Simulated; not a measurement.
# Ionisation of Ne: one atom, several choices of functional

Aim: the ionisation energy of Ne ([Ne]) to Ne⁺ ([He] 2s2 2p5) for each choice of functional, and which comes nearest the tabulated value.

Program: a radial shooting solver on a logarithmic mesh, Libxc functionals. Level of theory: scalar-relativistic Kohn-Sham, spin-polarised, spherical densities, finite nucleus; open shells are filled with parallel spins first. These are calculated values, not measurements, unless marked.

### 1 Starting point

- element: neon (Z = 10)
- charge: 0
- electrons: 10
- configuration: [Ne]
- ion: Ne⁺, [He] 2s2 2p5
- choices: PBE; OLYP; revPBE; LDA (Slater exchange, Perdew-Wang correlation); B86b exchange with PBE correlation; PBEsol; exchange-only B88; XLYP

Outer shells as boxes (Hund's rule):

Ne
```
[He] core
2s [↑↓]
2p [↑↓][↑↓][↑↓]
```

Ne⁺
```
[He] core
2s [↑↓]
2p [↑↓][↑↓][↑ ]
```

### 2 PBE: Ne

Input:

```text
Z 10
configuration [Ne]
relativity scalar-relativistic
functional pbe,pbe
spin polarised
nucleus finite rms 3.0055 fm
c 137.035999084
```

### 3 PBE: Ne⁺

Settings, as their differences from step 2:

```diff
@@ -1,3 +1,3 @@
 Z 10
-configuration [Ne]
+configuration [He] 2s2 2p5
 relativity scalar-relativistic
```

### 4 OLYP: Ne

Input:

```text
Z 10
configuration [Ne]
relativity scalar-relativistic
functional optx,lyp
spin polarised
nucleus finite rms 3.0055 fm
c 137.035999084
```

### 5 OLYP: Ne⁺

Settings, as their differences from step 4:

```diff
@@ -1,3 +1,3 @@
 Z 10
-configuration [Ne]
+configuration [He] 2s2 2p5
 relativity scalar-relativistic
```

### 6 revPBE: Ne

Input:

```text
Z 10
configuration [Ne]
relativity scalar-relativistic
functional pbe_r,pbe
spin polarised
nucleus finite rms 3.0055 fm
c 137.035999084
```

### 7 revPBE: Ne⁺

Settings, as their differences from step 6:

```diff
@@ -1,3 +1,3 @@
 Z 10
-configuration [Ne]
+configuration [He] 2s2 2p5
 relativity scalar-relativistic
```

### 8 LDA (Slater exchange, Perdew-Wang correlation): Ne

Input:

```text
Z 10
configuration [Ne]
relativity scalar-relativistic
functional lda,pw
spin polarised
nucleus finite rms 3.0055 fm
c 137.035999084
```

### 9 LDA (Slater exchange, Perdew-Wang correlation): Ne⁺

Settings, as their differences from step 8:

```diff
@@ -1,3 +1,3 @@
 Z 10
-configuration [Ne]
+configuration [He] 2s2 2p5
 relativity scalar-relativistic
```

### 10 B86b exchange with PBE correlation: Ne

Input:

```text
Z 10
configuration [Ne]
relativity scalar-relativistic
functional b86_mgc,pbe
spin polarised
nucleus finite rms 3.0055 fm
c 137.035999084
```

### 11 B86b exchange with PBE correlation: Ne⁺

Settings, as their differences from step 10:

```diff
@@ -1,3 +1,3 @@
 Z 10
-configuration [Ne]
+configuration [He] 2s2 2p5
 relativity scalar-relativistic
```

### 12 PBEsol: Ne

Input:

```text
Z 10
configuration [Ne]
relativity scalar-relativistic
functional pbe_sol,pbe_sol
spin polarised
nucleus finite rms 3.0055 fm
c 137.035999084
```

### 13 PBEsol: Ne⁺

Settings, as their differences from step 12:

```diff
@@ -1,3 +1,3 @@
 Z 10
-configuration [Ne]
+configuration [He] 2s2 2p5
 relativity scalar-relativistic
```

### 14 exchange-only B88: Ne

Input:

```text
Z 10
configuration [Ne]
relativity scalar-relativistic
functional b88,
spin polarised
nucleus finite rms 3.0055 fm
c 137.035999084
```

### 15 exchange-only B88: Ne⁺

Settings, as their differences from step 14:

```diff
@@ -1,3 +1,3 @@
 Z 10
-configuration [Ne]
+configuration [He] 2s2 2p5
 relativity scalar-relativistic
```

### 16 XLYP: Ne

Input:

```text
Z 10
configuration [Ne]
relativity scalar-relativistic
functional xlyp
spin polarised
nucleus finite rms 3.0055 fm
c 137.035999084
```

### 17 XLYP: Ne⁺

Settings, as their differences from step 16:

```diff
@@ -1,3 +1,3 @@
 Z 10
-configuration [Ne]
+configuration [He] 2s2 2p5
 relativity scalar-relativistic
```

Q: Predict the outcome of this session. Wanted: for each run, functional; E(Ne); Δ-SCF; −ε(HOMO); <r> HOMO; error.

As calculated:

| functional | E(Ne) (hartree) | Δ-SCF (eV) | −ε(HOMO) (eV) | <r> HOMO (bohr) | error (eV) |
| --- | --- | --- | --- | --- | --- |
| PBE | -129.01342 | 21.969 | 13.334 | 0.9815 | +0.40 |
| OLYP | -129.10347 | 21.954 | 13.359 | 0.9799 | +0.39 |
| revPBE | -129.08269 | 21.893 | 13.260 | 0.9813 | +0.33 |
| LDA (Slater exchange, Perdew-Wang correlation) | -128.37482 | 22.167 | 13.534 | 0.9815 | +0.60 |
| B86b exchange with PBE correlation | -129.09758 | 22.015 | 13.370 | 0.9808 | +0.45 |
| PBEsol | -128.67179 | 21.890 | 13.271 | 0.9813 | +0.33 |
| exchange-only B88 | -128.73733 | 20.875 | 12.358 | 0.9862 | -0.69 |
| XLYP | -129.18915 | 22.040 | 13.411 | 0.9834 | +0.48 |

**Reading.** The NIST Atomic Spectra Database lists 21.565 eV (measured). Nearest is PBEsol (+0.33 eV off), farthest exchange-only B88 (-0.69 eV). The ionisation energies span 1.29 eV, the total energies of Ne 22.2 eV: most of the change in the total cancels in the difference. Open shells are spherical and high-spin; term and fine-structure splittings are not resolved.

**Sources of the measured values.**

From NIST Atomic Spectra Database: ionisation energy of Ne 21.5645 eV.

Timing: 16 timed runs behind this took 0.07 to 0.19 s of wall time each (median 0.08 s), on one thread (processor not recorded).
